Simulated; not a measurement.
# LaSi2Ru3: elastic constants, part 2 of 4

Aim: for LaSi2Ru3, relax the cell, relax to small forces and stress and compute the elastic constants.

DFT PBEsol, scalar-relativistic, plane waves, PAW. The steps go on from the part before.

## (3) The relaxation

Input file input.yaml:

```yaml
crystal:
  lattice:
    - [5.7992682549, 0.0, 0.0]
    - [-2.8996341274, 5.0223136321, 0.0]
    - [0.0, 0.0, 3.49226]
  atoms:
    - { symbol: La, position: [0.0, 0.0, 0.0] }
    - { symbol: Si, position: [0.33333333, 0.66666667, 0.0] }
    - { symbol: Si, position: [0.66666667, 0.33333333, 0.0] }
    - { symbol: Ru, position: [0.0, 0.5, 0.5] }
    - { symbol: Ru, position: [0.5, 0.5, 0.5] }
    - { symbol: Ru, position: [0.5, 0.0, 0.5] }
basis:
  ecutwfc: 420
kpoints:
  mp_grid: { grid: [9, 9, 10] }
hamiltonian:
  xc: pbesol
scf:
  occupations: { method: gaussian, width: 0.1 }
output:
  forces: true
  stress: true
  eigenvalues: true
  write_density: true
  write_potential: true
  elf: true
  volumetric_format: npy
relax:
  adjacent_minimum: "off"
  f_tol: 0.005
  max_steps: 80
  cell: { stress_tol: 0.05 }
```

Started as:

```sh
dft run input.yaml --threads 2 --pin off --max-ram 5120MiB --backend cpu --events-out ev --progress --plain --runs-dir out
```

Standard output:

```text
Warning: RAYON_NUM_THREADS=2 ignored (pool sized by the plan → 2); use --threads N
Engine: dft, x86_64-unknown-linux-gnu
Pseudopotentials: kind: paw
Pseudopotential: La, paw, valence charge 11, recommended cutoff 420 eV (normal), La.paw
Pseudopotential: Si, paw, valence charge 4, recommended cutoff 420 eV (normal), Si.paw
Pseudopotential: Ru, paw, valence charge 16, recommended cutoff 420 eV (normal), Ru.paw
Functional definition: PBEsol
  exchange = pbesol_x
  correlation = pbesol_c
Crystal: 6 atoms, lattice volume = 101.715 Å³
Basis set: ecut = 420 eV, 1979 PW (Γ), exchange–correlation on 80×80×48 points (8 copies of the dense FFT grid, shifted against one another)
Bands: 41, of which v1, the nominal top of the filled ones, is band 34 counted from 1 (33 counted from 0)
Symmetry: 24 space group operations
Space group: P6/mmm (ITA 191), of the structure as read, at distance tolerance 4.7e-5 Å
k-points: 72 of 810
Non-local potential: La, projectors of the file, l = 0: 3, l = 1: 2, l = 2: 2, l = 3: 3
Non-local potential: Si, projectors of the file, l = 0: 2, l = 1: 2, l = 2: 2
Non-local potential: Ru, projectors of the file, l = 0: 3, l = 1: 2, l = 2: 2, l = 3: 1
PAW form: soft (Blöchl's): semilocal exchange-correlation on the pseudo side does not see the compensation charge
PAW frozen core: La, regenerated for the run's functional, and the local potential with it (the file was generated under x = pbe(κ = 0.804, μ = 0.2195149727645171), c = pbe(β = 0.06672455060314922))
PAW frozen core: Si, regenerated for the run's functional, and the local potential with it (the file was generated under x = pbe(κ = 0.804, μ = 0.2195149727645171), c = pbe(β = 0.06672455060314922))
PAW frozen core: Ru, regenerated for the run's functional, and the local potential with it (the file was generated under x = pbe(κ = 0.804, μ = 0.2195149727645171), c = pbe(β = 0.06672455060314922))
PAW one-centre angular grid: La, 590 points (default); XC on 64 Gauss nodes
PAW one-centre angular grid: Si, 110 points (default); XC on 64 Gauss nodes
PAW one-centre angular grid: Ru, 590 points (default); XC on 64 Gauss nodes
Initial density: superposition of atomic densities (neutral atoms: chi_scale 0, normalization atom), corrected by the library's trained network
Initial wavefunctions: pseudopotential atomic-orbital guess
Functional: x = pbesol(κ = 0.804, μ = 0.12345679012345678), c = pbesol(β = 0.046)
SCF iter   1: F=—  HF=-24857.564710 eV  |F-HF|=—  |Δ(HF+E_count)|=         —  Δρ=7.45e-3  dr2=6.85e-2  ethr=1.77e-3  ⟨swp⟩=5.1  Hψ=10312  notcnv=0
preconditioner: auto → Kerker (q_TF=auto, 2.545 Å⁻¹)  [metal: Δε(μ)=0.006 eV  Ē_g=6.800 eV  σ=0.100 eV  W_gap=0.03  n_scr=32 (ndim 8)  ℏωp=23.6 eV  f_vac=0.000  D(μ)=5.26/eV (n_scr^D=44)]
SCF iter   2: F=—  HF=-24857.555798 eV  |F-HF|=—  |Δ(HF+E_count)|=   8.91e-3  Δρ=3.00e-3  dr2=1.13e-2  ethr=1.02e-4  ⟨swp⟩=1.3  Hψ=3649  notcnv=0  defer=41
SCF iter   3: F=—  HF=-24857.554131 eV  |F-HF|=—  |Δ(HF+E_count)|=   1.67e-3  Δρ=8.49e-4  dr2=5.29e-4  ethr=1.68e-5  ⟨swp⟩=2.0  Hψ=3821  notcnv=0  defer=44
SCF iter   4: F=—  HF=-24857.554036 eV  |F-HF|=—  |Δ(HF+E_count)|=   9.52e-5  Δρ=3.37e-4  dr2=1.39e-4  ethr=7.90e-7  ⟨swp⟩=2.0  Hψ=5131  notcnv=0  defer=44
SCF iter   5: F=—  HF=-24857.554017 eV  |F-HF|=—  |Δ(HF+E_count)|=   1.90e-5  Δρ=5.91e-5  dr2=4.21e-6  ethr=2.07e-7  ⟨swp⟩=2.3  Hψ=3782  notcnv=0  defer=44
SCF iter   6: F=—  HF=-24857.554098 eV  |F-HF|=—  |Δ(HF+E_count)|=   8.10e-5  Δρ=1.35e-5  dr2=1.79e-7  ethr=6.29e-9  ⟨swp⟩=2.1  Hψ=4069  notcnv=0  defer=59
SCF iter   7: F=-24857.554098 eV  HF=-24857.554098 eV  |F-HF|=9.42e-9  |Δ(HF+E_count)|=   1.72e-9  Δρ=4.31e-6  dr2=1.83e-8  ethr=1.49e-10  ⟨swp⟩=13.7  Hψ=20988  notcnv=0
SCF 1 converged in 7 iterations: F = -24857.554098 eV  dr2 = 1.83e-8
relax step   1: F+E_penalty+E_count = -24857.55409791 eV  Δ(F+E_penalty+E_count) = +0.000e0 eV  max|allowed force component| = 1.002e-16 eV/Å  Δτ_max = 0.0000 Å  P = -6.025 GPa  Ω = 101.715 Å³  (7 SCF iters, dr2 threshold 1.00e-7 eV, accepted)
Crystal: 6 atoms, lattice volume = 95.528 Å³
Basis set: ecut = 420 eV, 1835 PW (Γ), exchange–correlation on 80×80×48 points (8 copies of the dense FFT grid, shifted against one another)
Initial density: handed on by an earlier stage of this run
Initial wavefunctions: those handed on with the density
iter 1 solved again at ethr=5.38e-4 eV; its pass at ethr=3.10e-3 eV (dr2=3.60e-1 eV) is discarded
SCF iter   1: F=—  HF=-24857.680897 eV  |F-HF|=—  |Δ(HF+E_count)|=         —  Δρ=1.64e-2  dr2=3.61e-1  ethr=5.38e-4  ⟨swp⟩=1.1  Hψ=17842  notcnv=0
preconditioner: auto → Kerker (q_TF=auto, 2.572 Å⁻¹)  [metal: Δε(μ)=0.015 eV  Ē_g=7.056 eV  σ=0.100 eV  W_gap=0.09  n_scr=26 (ndim 8)  ℏωp=24.3 eV  f_vac=0.000  D(μ)=5.67/eV (n_scr^D=56)]
SCF iter   2: F=—  HF=-24857.636212 eV  |F-HF|=—  |Δ(HF+E_count)|=   4.47e-2  Δρ=5.76e-3  dr2=4.41e-2  ethr=5.38e-4  ⟨swp⟩=2.4  Hψ=3749  notcnv=0  defer=9
SCF iter   3: F=—  HF=-24857.630531 eV  |F-HF|=—  |Δ(HF+E_count)|=   5.68e-3  Δρ=1.48e-3  dr2=1.26e-3  ethr=6.58e-5  ⟨swp⟩=2.0  Hψ=3767  notcnv=0  defer=9
SCF iter   4: F=—  HF=-24857.630350 eV  |F-HF|=—  |Δ(HF+E_count)|=   1.81e-4  Δρ=1.58e-4  dr2=3.49e-5  ethr=1.88e-6  ⟨swp⟩=2.1  Hψ=5026  notcnv=0  defer=9
SCF iter   5: F=—  HF=-24857.630433 eV  |F-HF|=—  |Δ(HF+E_count)|=   8.34e-5  Δρ=3.50e-5  dr2=2.29e-6  ethr=5.21e-8  ⟨swp⟩=2.1  Hψ=4899  notcnv=0  defer=13
SCF iter   6: F=-24857.630433 eV  HF=-24857.630433 eV  |F-HF|=7.01e-8  |Δ(HF+E_count)|=   4.31e-7  Δρ=1.14e-5  dr2=1.22e-7  ethr=8.96e-10  ⟨swp⟩=13.0  Hψ=26748  notcnv=0
SCF 2 converged in 6 iterations: F = -24857.630433 eV  dr2 = 1.22e-7
  Residual-converged pass: ⟨swp⟩=1.0  Hψ=3243  notcnv=0  max |occ|·‖R‖ = 7.1e-9 eV (tolerance 1.0e-8 eV)  dr2=1.22e-7  dr2_onsite=1.15e-8  max |Δocc| = 3.1e-10
relax step   2: F+E_penalty+E_count = -24857.63043252 eV  Δ(F+E_penalty+E_count) = -7.633e-2 eV  max|allowed force component| = 1.249e-16 eV/Å  Δτ_max = 0.0000 Å  P = +5.001 GPa  Ω = 95.528 Å³  energy of the carried Pulay correction = +1.294e-3 eV  (6 SCF iters, dr2 threshold 6.00e-7 eV, accepted)
Crystal: 6 atoms, lattice volume = 97.879 Å³
Basis set: ecut = 420 eV, 1895 PW (Γ), exchange–correlation on 80×80×48 points (8 copies of the dense FFT grid, shifted against one another)
iter 1 solved again at ethr=7.27e-5 eV; its pass at ethr=3.10e-3 eV (dr2=4.87e-2 eV) is discarded
SCF iter   1: F=—  HF=-24857.667624 eV  |F-HF|=—  |Δ(HF+E_count)|=         —  Δρ=5.49e-3  dr2=5.06e-2  ethr=7.27e-5  ⟨swp⟩=1.3  Hψ=16007  notcnv=0
preconditioner: auto → Kerker (q_TF=auto, 2.561 Å⁻¹)  [metal: Δε(μ)=0.003 eV  Ē_g=7.013 eV  σ=0.100 eV  W_gap=0.02  n_scr=26 (ndim 8)  ℏωp=24.0 eV  f_vac=0.000  D(μ)=5.20/eV (n_scr^D=44)]
SCF iter   2: F=—  HF=-24857.661555 eV  |F-HF|=—  |Δ(HF+E_count)|=   6.07e-3  Δρ=1.94e-3  dr2=6.70e-3  ethr=7.27e-5  ⟨swp⟩=1.9  Hψ=3082  notcnv=0
SCF iter   3: F=—  HF=-24857.660673 eV  |F-HF|=—  |Δ(HF+E_count)|=   8.81e-4  Δρ=4.86e-4  dr2=1.90e-4  ethr=9.99e-6  ⟨swp⟩=2.0  Hψ=3727  notcnv=0
SCF iter   4: F=—  HF=-24857.660724 eV  |F-HF|=—  |Δ(HF+E_count)|=   5.07e-5  Δρ=8.49e-5  dr2=5.51e-6  ethr=2.84e-7  ⟨swp⟩=2.2  Hψ=5200  notcnv=0
SCF iter   5: F=—  HF=-24857.660723 eV  |F-HF|=—  |Δ(HF+E_count)|=   5.83e-7  Δρ=2.77e-5  dr2=1.55e-6  ethr=8.22e-9  ⟨swp⟩=2.0  Hψ=4238  notcnv=0
SCF iter   6: F=-24857.660723 eV  HF=-24857.660723 eV  |F-HF|=1.57e-8  |Δ(HF+E_count)|=   2.32e-7  Δρ=6.82e-6  dr2=3.44e-8  ethr=8.96e-10  ⟨swp⟩=11.4  Hψ=23110  notcnv=0
SCF 3 converged in 6 iterations: F = -24857.660723 eV  dr2 = 3.44e-8
relax step   3: F+E_penalty+E_count = -24857.66072313 eV  Δ(F+E_penalty+E_count) = -3.029e-2 eV  max|allowed force component| = 9.425e-17 eV/Å  Δτ_max = 0.0000 Å  P = +0.297 GPa  Ω = 97.879 Å³  energy of the carried Pulay correction = +7.926e-4 eV  (6 SCF iters, dr2 threshold 6.00e-7 eV, accepted)
[... 13 lines left out ...]
relax step   4: F+E_penalty+E_count = -24857.66507079 eV  Δ(F+E_penalty+E_count) = -4.348e-3 eV  max|allowed force component| = 5.378e-17 eV/Å  Δτ_max = 0.0000 Å  P = +0.369 GPa  Ω = 97.803 Å³  energy of the carried Pulay correction = +8.087e-4 eV  (6 SCF iters, dr2 threshold 6.00e-7 eV, accepted)
[... 11 lines left out ...]
relax step   5: F+E_penalty+E_count = -24857.66753597 eV  Δ(F+E_penalty+E_count) = -2.465e-3 eV  max|allowed force component| = 1.588e-16 eV/Å  Δτ_max = 0.0000 Å  P = +0.067 GPa  Ω = 97.885 Å³  energy of the carried Pulay correction = +7.914e-4 eV  (6 SCF iters, dr2 threshold 6.00e-7 eV, accepted)
[... 12 lines left out ...]
relax step   6: F+E_penalty+E_count = -24857.66781616 eV  Δ(F+E_penalty+E_count) = -2.802e-4 eV  max|allowed force component| = 1.573e-16 eV/Å  Δτ_max = 0.0000 Å  P = -0.002 GPa  Ω = 97.938 Å³  energy of the carried Pulay correction = +7.802e-4 eV  (6 SCF iters, dr2 threshold 1.07e-7 eV, accepted)
Initial wavefunctions: pseudopotential atomic-orbital guess (no wavefunctions were taken with the density)
iter 1 solved again at ethr=5.26e-7 eV; its pass at ethr=3.10e-3 eV (dr2=3.53e-4 eV) is discarded
SCF iter   1: F=—  HF=-24857.666995 eV  |F-HF|=—  |Δ(HF+E_count)|=         —  Δρ=9.46e-5  dr2=1.19e-6  ethr=5.26e-7  ⟨swp⟩=3.1  Hψ=18926  notcnv=0
preconditioner: auto → Kerker (q_TF=auto, 2.561 Å⁻¹)  [metal: Δε(μ)=0.012 eV  Ē_g=6.989 eV  σ=0.100 eV  W_gap=0.07  n_scr=26 (ndim 8)  ℏωp=24.0 eV  f_vac=0.000  D(μ)=5.50/eV (n_scr^D=56)]
SCF iter   2: F=—  HF=-24857.667087 eV  |F-HF|=—  |Δ(HF+E_count)|=   9.21e-5  Δρ=4.62e-5  dr2=2.42e-7  ethr=1.78e-9  ⟨swp⟩=3.1  Hψ=5492  notcnv=0
SCF iter   3: F=—  HF=-24857.667088 eV  |F-HF|=—  |Δ(HF+E_count)|=   2.37e-7  Δρ=6.13e-6  dr2=6.54e-9  ethr=3.61e-10  ⟨swp⟩=2.3  Hψ=5270  notcnv=0
SCF iter   4: F=—  HF=-24857.667088 eV  |F-HF|=—  |Δ(HF+E_count)|=   4.66e-9  Δρ=7.71e-7  dr2=1.57e-10  ethr=9.76e-12  ⟨swp⟩=2.0  Hψ=4896  notcnv=0
iter 5 did not close the SCF: its close was put off for the readings that it lacked (scf_convergence_deferred on its scf_iter line)
SCF iter   5: F=-24857.667088 eV  HF=-24857.667088 eV  |F-HF|=7.28e-12  |Δ(HF+E_count)|=  3.64e-12  Δρ=1.71e-7  dr2=1.24e-11  ethr=1.00e-12  ⟨swp⟩=1.1  Hψ=2956  notcnv=0
SCF iter   6: F=-24857.667088 eV  HF=-24857.667088 eV  |F-HF|=3.64e-12  |Δ(HF+E_count)|=    0.00e0  Δρ=4.19e-8  dr2=9.77e-13  ethr=1.00e-12  ⟨swp⟩=5.9  Hψ=14417  notcnv=0
SCF 7 converged in 6 iterations: F = -24857.667088 eV  dr2 = 9.77e-13
relax step   7: F+E_penalty+E_count = -24857.66708767 eV  Δ(F+E_penalty+E_count) = +7.285e-4 eV  max|allowed force component| = 1.203e-16 eV/Å  Δτ_max = 0.0000 Å  P = +0.002 GPa  Ω = 97.938 Å³  stress off target by 3.35e-3 GPa  SCF on the basis re-selected at this cell (its energy is not comparable with the rows above)  (6 SCF iters)
basis re-selected at this cell: Δ(F+E_penalty+E_count) = +7.285e-4 eV, ΔP = +0.003 GPa vs the last step (what re-selecting the basis moved, of the pressure what is left beyond the Pulay correction that the steps carried, after the strain that the cell walked since its last selection, with what the two solves' SCF thresholds leave and, on support functions, any second-order correction that the steps lacked; it is no measure of the basis error at this ecutwfc). This SCF's stress stands 3.35e-3 GPa from its target on what of the cell is left free (relax.cell.stress_tol is 5.00e-2 GPa) and its largest allowed force component is 1.20e-16 eV/Å (relax.f_tol is 5.00e-3 eV/Å): within both
SCF converged after 6 iterations
Free energy (F): -24857.667088 eV
Harris-Foulkes:  -24857.667088 eV  (|F-HF|=3.64e-12)
Internal energy: -24857.639588 eV  (E = F + TS)
E sigma→0 (E₀):  -24857.653338 eV
Entropy (-TS):   -0.027500 eV (-4.583 meV/atom)
Fermi energy:    16.401723 eV
--- Per-component energies (eV) ---
  E_band       = -353.620449
  E_kinetic    = 1832.853848
  E_local      = -5860.260244  (includes V_loc(G=0)·N_el)
  E_nonlocal   = 1188.060939
  E_hartree    = 2096.233514
  E_xc         = -822.153440
  E_vxc        = -964.802760  (∫ρ·V_xc dr)
  E_paw        = -16528.162897  (= ΣΔE_a)
  E_vpaw       = -741.938728  (= ΣTr[D̂ρ^β])
  E_aug_tail   = -0.000514  (compensation charges beyond the density's cutoff)
  E_ewald      = -6765.203313
  E_core_change = 0.992519  (= ΣΔE_core)
  E_smearing   = -0.027500  (= −TS)
  E_closure    = 0.000000  (closes the sum)
  Σ components = -24857.667088   (vs F -24857.667088, Δ=0.00e0)
--- Forces (eV/Å), atoms counted from 1 ---
  atom   1  La     0.00000000    -0.00000000     0.00000000
  atom   2  Si     0.00000000    -0.00000000     0.00000000
  atom   3  Si    -0.00000000     0.00000000    -0.00000000
  atom   4  Ru    -0.00000000     0.00000000     0.00000000
  atom   5  Ru     0.00000000    -0.00000000     0.00000000
  atom   6  Ru     0.00000000     0.00000000     0.00000000
  max |Σ_I F_I| component: 6.31e-30 eV/Å
--- Stress (GPa, compression-positive) ---
        0.003346       0.000000       0.000000
        0.000000       0.003346      -0.000000
        0.000000      -0.000000      -0.001760
  P = ⅓ Tr σ = 0.0016 GPa (0.016 kbar)
--- Band table (eV; the first three rows and the last of 72) ---
  k-point 0: bands = ["-55.5466", "-55.4936", "-55.4936", "-26.1396", "-25.7311", "-25.7311", "-25.6635", "-25.5997", "-25.5997", "-25.3217", "-25.3217", "-25.1843", "-15.2917", "0.8539", "0.8539", "1.4609", "5.8574", "9.9715", "10.7418", "10.7418", "11.1507", "11.5968", "13.0310", "13.3114", "13.3114", "13.9855", "13.9855", "15.9782", "15.9782", "16.1272", "16.1272", "16.5507", "16.5679", "16.5679", "16.9364", "18.3326", "18.3692", "19.0243", "19.0243", "19.3880", "19.3880"]
  k-point 1: bands = ["-55.5464", "-55.4935", "-55.4935", "-26.1389", "-25.7309", "-25.7309", "-25.6673", "-25.6026", "-25.6026", "-25.3214", "-25.3214", "-25.1841", "-15.2807", "0.8634", "0.8634", "1.3353", "5.9951", "9.5090", "10.8921", "10.8921", "11.5332", "11.7216", "13.1921", "13.3494", "13.3494", "13.7979", "13.7979", "15.8931", "15.8931", "16.1402", "16.1402", "16.4778", "16.6624", "16.7638", "16.7638", "18.3342", "18.5446", "19.0315", "19.0315", "19.1518", "19.1518"]
  k-point 2: bands = ["-55.5460", "-55.4932", "-55.4932", "-26.1371", "-25.7304", "-25.7304", "-25.6771", "-25.6102", "-25.6102", "-25.3207", "-25.3207", "-25.1836", "-15.2517", "0.8886", "0.8886", "1.0233", "6.3957", "8.8574", "11.2935", "11.3271", "11.3271", "12.6795", "13.4124", "13.4124", "13.4524", "13.4524", "13.5787", "15.7466", "15.7466", "16.0945", "16.1745", "16.1745", "16.2998", "16.9443", "16.9443", "18.3385", "18.5730", "18.5730", "18.9047", "19.1456", "19.1456"]
  k-point 71: bands = ["-55.5188", "-55.5188", "-55.4925", "-25.9185", "-25.9185", "-25.6879", "-25.6663", "-25.6663", "-25.6302", "-25.3625", "-25.2665", "-25.2665", "-15.1758", "0.3420", "0.9454", "0.9454", "8.3322", "8.3322", "11.2553", "11.2553", "12.0101", "13.2816", "13.2816", "13.7304", "13.7304", "13.7703", "13.7958", "15.3892", "15.3892", "15.5775", "15.5775", "15.7510", "15.7510", "15.9363", "16.2506", "16.5115", "17.6898", "19.3139", "19.3272", "19.3272", "19.3622"]
--- Relaxed structure (6 steps of the walk, 6 accepted, 1 SCFs on fresh bases) ---
  F+E_penalty+E_count = -24857.66708767 eV   max|allowed force component| = 1.203e-16 eV/Å   (the final SCF, on the basis selected at the relaxed cell)
  cell:  # Å, volume = 97.9381 Å³
    - [5.622668164666688, -2.798829135378497e-11, -3.2846400044786304e-30]
    - [-2.811334082309105, 4.869373467665372, 5.711652413545826e-19]
    - [-1.0266066142160331e-33, 3.971590927770036e-19, 3.5771430207062695]
  atoms:
    - { symbol: La, position: [1.1375843623028998e-34, 6.524395026303476e-35, 5.983998141018073e-39] }
    - { symbol: Si, position: [0.33333333333333326, 0.6666666666666666, -1.0833355937178202e-34] }
    - { symbol: Si, position: [0.6666666666666666, 0.3333333333333333, 6.620384183831123e-35] }
    - { symbol: Ru, position: [-2.039066706487074e-20, 0.5, 0.49999999999999994] }
    - { symbol: Ru, position: [0.49999999999999994, 0.5, 0.49999999999999994] }
    - { symbol: Ru, position: [0.5, -3.030178248406185e-28, 0.49999999999999994] }
```

Run time: 2.6 min. Hardware: 2 threads of AMD EPYC (Zen 3), shared host; peak memory 0.6 GiB.

Relaxation path:

| step | energy from step 1 (eV/cell) | largest force component (eV/Å) | pressure (GPa) | volume (Å³) |
| --- | --- | --- | --- | --- |
| 1 | 0.0000 | 0.0000 | -6.02 | 101.71 |
| 2 | -0.0763 | 0.0000 | 5.00 | 95.53 |
| 3 | -0.1066 | 0.0000 | 0.30 | 97.88 |
| 4 | -0.1110 | 0.0000 | 0.37 | 97.80 |
| 5 | -0.1134 | 0.0000 | 0.07 | 97.88 |
| 6 | -0.1137 | 0.0000 | 0.00 | 97.94 |
| 7 | -0.1130 | 0.0000 | 0.00 | 97.94 |

Step 1 is the start. Step 7 repeats the geometry before it on a plane-wave basis chosen anew for that cell, so its energy need not be comparable with the rows above.

|  | before | after | change |
| --- | --- | --- | --- |
| a (Å) | 5.799 | 5.623 | -3.0 % |
| b (Å) | 5.799 | 5.623 | -3.0 % |
| c (Å) | 3.492 | 3.577 | +2.4 % |
| volume (Å³/atom) | 16.95 | 16.32 | -3.7 % |
| shortest distance (Å) | 2.419 | 2.415 | -0.2 % |
| space group (0.01 Å) | P6/mmm | P6/mmm | same |

Forces and stress were held to the start's 24 operations: a distortion of lower symmetry was not tested.

Density in a lattice plane of the grid's cell (edges 5.62 and 5.62 Å, at 0.000 of the third edge), which holds La and Si.

Ten even steps from ' ' (0.06 e/Å³) to '@' (1.69 e/Å³):
```
%%@@@@**::..        ......          ..--##@@@@%%
@@@@**--..        ..........        ..==##@@@@@@
##==::..      ..............        ..--**%%%%%%
::..        ................        ..::--====--
          ........  ........          ..........
        ......        ......                    
      ......        ........                    
    ....::....    ..........                    
  ........................    ................  
  ..............................................
    ................    ........................
                      ..........    ....::....  
                      ........        ......    
                      ......        ......      
  ..........          ........  ........        
::--====--::..        ................        ..
##%%%%%%**--..        ..............      ..::==
@@@@@@@@##==..        ..........        ..--**@@
%%%%@@@@##--..          ......        ..::**@@@@
##%%@@@@++::                          ::++@@@@%%
```
Columns run along the first of these edges and rows up along the second, over one cell in 24 and 20 even steps from the bottom left corner. Atoms in the plane (fractional): La at (0.00, 0.00), Si at (0.33, 0.67), Si at (0.67, 0.33).

ELF in the same plane.

Ten even steps from ' ' (0.03) to '@' (0.83):
```
..++@@@@**::....--====++++====--..  ::##@@%%==..
%%@@@@**::  ..--++********++==::....==%%@@@@##**
@@%%++::..::==****########**++::....--%%@@@@@@@@
**--....::==******++++******++::....::++%%%%@@%%
..  ..::++****==--::::==****++::..  ..::--==--::
....--++****--::==--::==****==--....    ....  ..
::--++**##++::--++----**##**==--::::..........::
--==++####==::::::==**##**++==--==============--
====**####++----++####**++====++************++==
====**####******####**++==++**####******####**==
====++************++====++**####++----++####**==
----==============--==++**##**==::::::==####++==
::::..........::::--==**##**----++--::++##**++--
....  ....    ....--==****==::--==::--****++--..
..::--==--::..  ..::++****==::::--==****++::..  
**%%@@%%%%++::....::++******++++******==::....--
@@@@@@@@@@%%--....::++**########****==::..::++%%
%%**##@@@@%%==....::==++********++--..  ::**@@@@
....==%%@@##::  ..--====++++====--....::**@@@@++
    ++@@@@++....::----======----::....++@@@@++  
```
Columns run along the first of these edges and rows up along the second, over one cell in 24 and 20 even steps from the bottom left corner. Atoms in the plane (fractional): La at (0.00, 0.00), Si at (0.33, 0.67), Si at (0.67, 0.33).

Both are smooth fields of the valence electrons: close to the nuclei they are not physical.

Maxima of ELF outside the ion cores: 0.67 beside Si, off the lines to its neighbours, 0.9 Å from Si; 0.66 on the Si–Ru line, 0.9 Å from Si.

[end of part 2 of 4]
